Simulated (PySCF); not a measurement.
**SiHBr (SMILES [SiH]Br): SVWN5/STO-3G**

What is the vertical ionisation energy of SiHBr at SVWN5/STO-3G? Input form: a Python script.

The results are computed with PySCF 2.14.0.

6 further runs of the same task are left out: 6 set aside as unsound or not needed.

### 1 Starting point

The species is SiHBr (3 atoms), meant as a singlet with charge 0. SMILES: `[SiH]Br`. The coordinates come from a PBE0-D4/def2-TZVP relaxation.

Bond lengths: Si1–Br2 2.245 Å, Si1–H3 1.527 Å. Angles: Br2–Si1–H3 94.0°.

### 2 A single-point energy at SVWN5/STO-3G

run.py reads:

```python
from pyscf import gto, dft

mol = gto.Mole()
mol.atom = [
    ('Si', (-0.624700, 0.521900, -0.296100)),
    ('Br', (1.340900, 0.401500, 0.781400)),
    ('H', (-0.727100, -0.988300, -0.498600)),
]
mol.spin = 0
mol.basis = 'sto-3g'
mol.max_memory = 1860
mol.charge = 0
mol.verbose = 4
mol.build()

ks = dft.RKS(mol, xc='svwn')
ks.conv_tol = 1e-10
ks.grids.level = 5
ks.kernel()
if not ks.converged:
    ks = ks.newton().run(ks.mo_coeff, ks.mo_occ)

e_tot = ks.e_tot
print('E = %.10f Eh' % e_tot)
```

On the command line:

```bash
OMP_NUM_THREADS=1 python run.py
```

The log of the run:

```text
PySCF version 2.14.0

[INPUT] num. atoms = 3
[INPUT] num. electrons = 50
[INPUT] charge = 0
[INPUT] spin (= nelec alpha-beta = 2S) = 0
[INPUT] symmetry False subgroup None
[INPUT] Mole.unit = angstrom
[INPUT] Symbol           X                Y                Z      unit          X                Y                Z       unit  Magmom
[INPUT]  1 Si    -0.624700000000   0.521900000000  -0.296100000000 AA   -1.180511910016   0.986248064411  -0.559547905484 Bohr   0.0
[INPUT]  2 Br     1.340900000000   0.401500000000   0.781400000000 AA    2.533933760429   0.758725039013   1.476631993735 Bohr   0.0
[INPUT]  3 H     -0.727100000000  -0.988300000000  -0.498600000000 AA   -1.374019865171  -1.867616328908  -0.942217445708 Bohr   0.0

nuclear repulsion = 126.973584231117
number of shells = 14
number of NR pGTOs = 84
number of NR cGTOs = 28
basis = sto-3g
ecp = {}

******** <class 'pyscf.dft.rks.RKS'> ********
method = RKS
initial guess = minao
damping factor = 0
level_shift factor = 0
DIIS = <class 'pyscf.scf.diis.CDIIS'>
diis_start_cycle = 1
diis_space = 8
diis_damp = 0
SCF conv_tol = 1e-10
SCF conv_tol_grad = None
SCF max_cycles = 50
direct_scf = True
direct_scf_tol = 1e-13
XC library pyscf.dft.libxc version 7.0.0
    S. Lehtola, C. Steigemann, M. J.T. Oliveira, and M. A.L. Marques.,  SoftwareX 7, 1–5 (2018)
XC functionals = svwn
    P. A. M. Dirac.,  Math. Proc. Cambridge Philos. Soc. 26, 376 (1930)
    F. Bloch.,  Z. Phys. 57, 545 (1929)
    S. H. Vosko, L. Wilk, and M. Nusair.,  Can. J. Phys. 58, 1200 (1980)
radial grids:
    Treutler-Ahlrichs [JCP 102, 346 (1995); DOI:10.1063/1.469408] (M4) radial grids

becke partition: Becke, JCP 88, 2547 (1988); DOI:10.1063/1.454033
pruning grids: <function nwchem_prune>
grids dens level: 5
symmetrized grids: False
atomic radii adjust function: <function treutler_atomic_radii_adjust>
small_rho_cutoff = 0
Set gradient conv threshold to 1e-05
Initial guess from minao.
tot grids = 111832
init E= -2824.1807810155
  HOMO = -0.29876250872544  LUMO = -0.15974723152521  gap/eV = 3.78280
cycle= 1 E= -2827.64106518049  delta_E= -3.46  |g|= 0.356  |ddm|= 2.08
  HOMO = -0.0178036965477568  LUMO = -0.00372473170966472  gap/eV = 0.38311
cycle= 2 E= -2826.51852322918  delta_E= 1.12  |g|= 1.39  |ddm|= 3.64
  HOMO = -0.088452872622215  LUMO = -0.00203779052717878  gap/eV = 2.35147
cycle= 3 E= -2827.74776678341  delta_E= -1.23  |g|= 0.0253  |ddm|= 2.83
  HOMO = -0.0919231073672195  LUMO = -0.00928970366167819  gap/eV = 2.24857
cycle= 4 E= -2827.74819091307  delta_E= -0.000424  |g|= 0.014  |ddm|= 0.143
  HOMO = -0.0915316416219079  LUMO = -0.00821287953998739  gap/eV = 2.26722
cycle= 5 E= -2827.74829011324  delta_E= -9.92e-05  |g|= 0.00535  |ddm|= 0.0397
  HOMO = -0.0915526400570487  LUMO = -0.0080545358657802  gap/eV = 2.27210
cycle= 6 E= -2827.7483078657  delta_E= -1.78e-05  |g|= 0.00201  |ddm|= 0.0105
  HOMO = -0.0915195639494651  LUMO = -0.00786120764879367  gap/eV = 2.27646
cycle= 7 E= -2827.7483104179  delta_E= -2.55e-06  |g|= 0.00033  |ddm|= 0.0045
  HOMO = -0.0915058645193016  LUMO = -0.00780653011921784  gap/eV = 2.27757
cycle= 8 E= -2827.74831049029  delta_E= -7.24e-08  |g|= 1.22e-05  |ddm|= 0.000926
  HOMO = -0.0915057226360859  LUMO = -0.00780798606039768  gap/eV = 2.27753
cycle= 9 E= -2827.74831049039  delta_E= -1.03e-10  |g|= 9.5e-07  |ddm|= 3.52e-05
  HOMO = -0.0915057553619054  LUMO = -0.00780805373088911  gap/eV = 2.27753
cycle= 10 E= -2827.7483104904  delta_E= -3.64e-12  |g|= 3.53e-08  |ddm|= 2.55e-06
  HOMO = -0.0915057538076408  LUMO = -0.00780805280170793  gap/eV = 2.27753
Extra cycle  E= -2827.7483104904  delta_E= -4.55e-13  |g|= 5e-08  |ddm|= 4.64e-07
converged SCF energy = -2827.7483104904
E = -2827.7483104904 Eh
```

Run time: 1.8 s. Hardware: 1 thread of Arm Neoverse V1, shared host; peak memory 0.14 GiB.

### 3 The doublet cation

run.py reads:

```python
from pyscf import gto, dft

mol = gto.M(
    atom='''
Si    -1.180512     0.986248    -0.559548
Br     2.533934     0.758725     1.476632
H     -1.374020    -1.867616    -0.942217
''',
    basis='sto-3g',
    spin=1,
    charge=1,
    verbose=3,
    max_memory=1860,
    unit='bohr',
)

myscf = dft.UKS(mol)
myscf.xc = 'svwn'
myscf.conv_tol = 1e-10
myscf.grids.level = 5
myscf.kernel()
if not myscf.converged:
    myscf = myscf.newton().run(myscf.mo_coeff, myscf.mo_occ)

etot = myscf.e_tot
print('E = %.10f Eh' % etot)
```

On the command line:

```bash
OMP_NUM_THREADS=1 python run.py
```

The log of the run:

```text
converged SCF energy = -2827.50624356797  <S^2> = 0.75132343  2S+1 = 2.001323
E = -2827.5062435680 Eh
```

Run time: 2.7 s. Hardware: 1 thread of Arm Neoverse V1, shared host; peak memory 0.14 GiB.

### 4 Outcome

At SVWN5/STO-3G:

| quantity | value |
| --- | --- |
| singlet SiHBr: total energy | -2827.74831 Eh |
| singlet SiHBr: dipole moment | 1.37 D |
| singlet SiHBr: HOMO energy | -2.49 eV |
| singlet SiHBr: LUMO energy | -0.21 eV |
| singlet SiHBr: HOMO–LUMO gap | 2.28 eV |
| doublet cation: total energy | -2827.50624 Eh |
| doublet cation: HOMO energy (highest over α and β) | -11.49 eV |
| doublet cation: LUMO energy (lowest over α and β) | -10.64 eV |
| doublet cation: ⟨S²⟩ | 0.751 |
| vertical ionisation energy (to the doublet cation) | 6.587 eV |

The vertical ionisation energy comes to 6.59 eV (152 kcal/mol). The negative HOMO energy of the first species, 2.49 eV, lies 4.10 eV below that difference. In a minimal basis such a difference can be off by several eV, whatever the method. Mulliken charges (doublet cation) run from +0.06 on H3 to +0.70 on Si1.
